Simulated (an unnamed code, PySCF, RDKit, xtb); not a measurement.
# CaF: from the formula to a structure, part 2 of 2

Task: start from the formula CaF (odd number of electrons), draw up candidate structures, narrow them down in stages, and characterise the one that lies lowest at 400 K.

xtb, the unnamed code and PySCF; isolated molecules. The steps go on from the part before.

**15. The anion at the same geometry (PBE0/def2-TZVPD)**

input.yaml reads:

```yaml
crystal:
  periodic: [false, false, false]
  atoms:
    - {symbol: Ca, position_ang: [0.000000, 0.000000, -0.974834]}
    - {symbol: F, position_ang: [0.000000, 0.000000, 0.974834]}
basis:
  gaussian:
    orbitals: def2-TZVPD
total_charge: -1
hamiltonian:
  xc: pbe0
scf:
  lower_state_search: "off"
```

Command:

```bash
$ dft run input.yaml --threads 1 --pin off --max-ram 2610MiB --events-out events.jsonl --progress --plain --runs-dir runs
```

Log, shortened:

```text
Warning: RAYON_NUM_THREADS=1 ignored (pool sized by the plan → 1); use --threads N
Functional definition: PBE0
  name "PBE0"
[...]
596 factors; their error is unknown
[...]
mean field -21151.09840253 eV, -777.2885295637 hartree, gradient 4.1e-6 eV, S^2 0.000000; 0 other end points of the search recorded, 0 dependent functions left out
reference -21151.09842226 eV, -777.2885302884 hartree; 15, 15 occupied and 61, 61 virtual orbitals, 596 factors
Total energy: -21151.09842226 eV, -777.2885302884 hartree
Checks for a lower state left out: stability, starts, cluster_reference, orbital_swaps, neighbouring_geometries, increment
```

Wall time 0.56 s (1 thread of Arm Neoverse V2, shared host).

Parent less the species with the added electron: 0.83 eV.

**16. Polarisability (PBE0/def2-SVPD)**

input.xyz reads:

```xyz
2

Ca     0.000000     0.000000    -0.974834
F      0.000000     0.000000     0.974834
```

calc.py reads:

```python
# [F][Ca]
import numpy
from pyscf import gto, dft
from pyscf.prop.polarizability import uks

molecule = gto.M(
    atom='input.xyz',
    spin=1,
    basis='def2-svpd',
    charge=0,
    verbose=3,
    max_memory=1860,
)

myscf = dft.UKS(molecule, xc='pbe0')
myscf = myscf.density_fit(auxbasis='def2-universal-jkfit')
myscf.max_cycle = 100
myscf.grids.level = 3
myscf.kernel()
if not myscf.converged:
    myscf = myscf.newton().run(myscf.mo_coeff, myscf.mo_occ)

etot = myscf.e_tot
print('E(%s) = %.9f' % ('PBE0', etot))
pol = uks.Polarizability(myscf)
alpha = pol.polarizability()
print('isotropic polarizability %.4f bohr^3' % (numpy.trace(alpha) / 3))
alpha_w = pol.polarizability_with_freq(freq=0.0773)
```

Command:

```bash
$ OMP_NUM_THREADS=1 python calc.py
```

Log:

```text
WARN: HOMO -0.145709142108805 >= LUMO -0.145709142108796

converged SCF energy = -777.060053304037  <S^2> = 0.75013764  2S+1 = 2.0001376
E(PBE0) = -777.060053304
isotropic polarizability 141.0455 bohr^3
```

**17. The quartet at the same geometry (PBE0/def2-TZVPD)**

input.yaml reads:

```yaml
crystal:
  periodic: [false, false, false]
  atoms:
    - {symbol: Ca, position_ang: [0.000000, 0.000000, -0.974834]}
    - {symbol: F, position_ang: [0.000000, 0.000000, 0.974834]}
basis:
  gaussian: {orbitals: def2-TZVPD}
magnetization: {spin_polarized: true, initial_magnetization: 3}
hamiltonian: {xc: {name: PBE0}}
```

Command:

```bash
$ dft run input.yaml --threads 1 --pin off --max-ram 2610MiB --events-out events.jsonl --progress --plain --runs-dir runs
```

Log, shortened:

```text
Warning: RAYON_NUM_THREADS=1 ignored (pool sized by the plan → 1); use --threads N
Functional definition: PBE0
  name "PBE0"
[...]
596 factors; their error is unknown
[...]
mean field -21141.99246114 eV, -776.9538923896 hartree, gradient 4.5e-6 eV, S^2 3.751737; 17 other end points of the search recorded, 0 dependent functions left out
reference -21141.99249111 eV, -776.9538934911 hartree; 16, 13 occupied and 60, 63 virtual orbitals, 596 factors
Total energy: -21141.99249111 eV, -776.9538934911 hartree
```

Wall time 17 s (1 thread of Arm Neoverse V2, shared host).

It lies 8.27 eV above the doublet.

**18. Stability of the SCF solution (PBE0/def2-SVP)**

input.py reads:

```python
# [F][Ca]
from pyscf import gto, dft

mol = gto.M(
    atom=[
    ('Ca', (0.000000, 0.000000, -0.974834)),
    ('F', (0.000000, 0.000000, 0.974834)),
],
    verbose=3,
    max_memory=1860,
    basis='def2-svp',
    spin=1,
)

myscf = dft.UKS(mol, xc='pbe0')
myscf = myscf.density_fit(auxbasis='def2-universal-jkfit')
myscf.grids.level = 3
myscf.max_cycle = 100
myscf.kernel()
if not myscf.converged:
    myscf = myscf.newton().run(myscf.mo_coeff, myscf.mo_occ)

e_final = myscf.e_tot
print('E = %.10f Eh' % e_final)
mo_i, mo_e, stable_i, stable_e = myscf.stability(internal=True, external=True, return_status=True)
print('stable: internal', stable_i, 'external', stable_e)
```

Command:

```bash
$ OMP_NUM_THREADS=1 python input.py
```

Log:

```text
WARN: HOMO -0.146004437036401 >= LUMO -0.146004437036403

converged SCF energy = -777.044941551332  <S^2> = 0.75017654  2S+1 = 2.0001765
E = -777.0449415513 Eh
<class 'pyscf.df.df_jk.DFUKS'> wavefunction is stable in the internal stability analysis
<class 'pyscf.df.df_jk.DFUKS'> wavefunction is stable in the real -> complex stability analysis
<class 'pyscf.df.df_jk.DFUKS'> wavefunction has an UHF/UKS -> GHF/GKS instability
stable: internal True external False
```

The stability test raises a flag; for an open shell a flag towards a general spinor solution can be the free rotation of the spin.

**19. Summary of results**

The summary covers parts 1 to 2.

```
                                                    quantity                                                                  value
                                      lowest structure found                                                  [F][Ca], doublet, C∞v
                                                      funnel  3 starts, 1 minima at GFN2-xTB, 1 screening runs, 1 relaxed, 1 ranked
harmonic wavenumbers, lowest and highest (PBE0-D4/def2-TZVP)                                                       593 and 593 cm⁻¹
                         rotational constants, same geometry                                                            0.3441 cm⁻¹
                             dipole moment (PBE0/def2-TZVPD)                                                                 2.85 D
        HOMO energy (highest over α and β) (PBE0/def2-TZVPD)                                                               -4.22 eV
         LUMO energy (lowest over α and β) (PBE0/def2-TZVPD)                                                               -1.86 eV
                       lowest excitation (TD-PBE0/def2-SVPD)                                                    1.99 eV (f = 0.253)
          vertical ionisation energy (to the singlet cation)                                                                5.87 eV
                                  vertical electron affinity                                                                0.83 eV
                               vertical quartet less doublet                                                               +8.27 eV
```

In words: `[F][Ca]` comes out lowest. Measured dipole moment: 3.07 D (Liu, Meijer, Perez-Rios, Phys. Chem. Chem. Phys. 22 (2020) 24191); the calculated dipole moment, 2.85 D, differs by -0.22 D. The stability test raises a flag; for an open shell a flag towards a general spinor solution can be the free rotation of the spin. Two atoms have one connectivity; only another electronic state could lie lower.
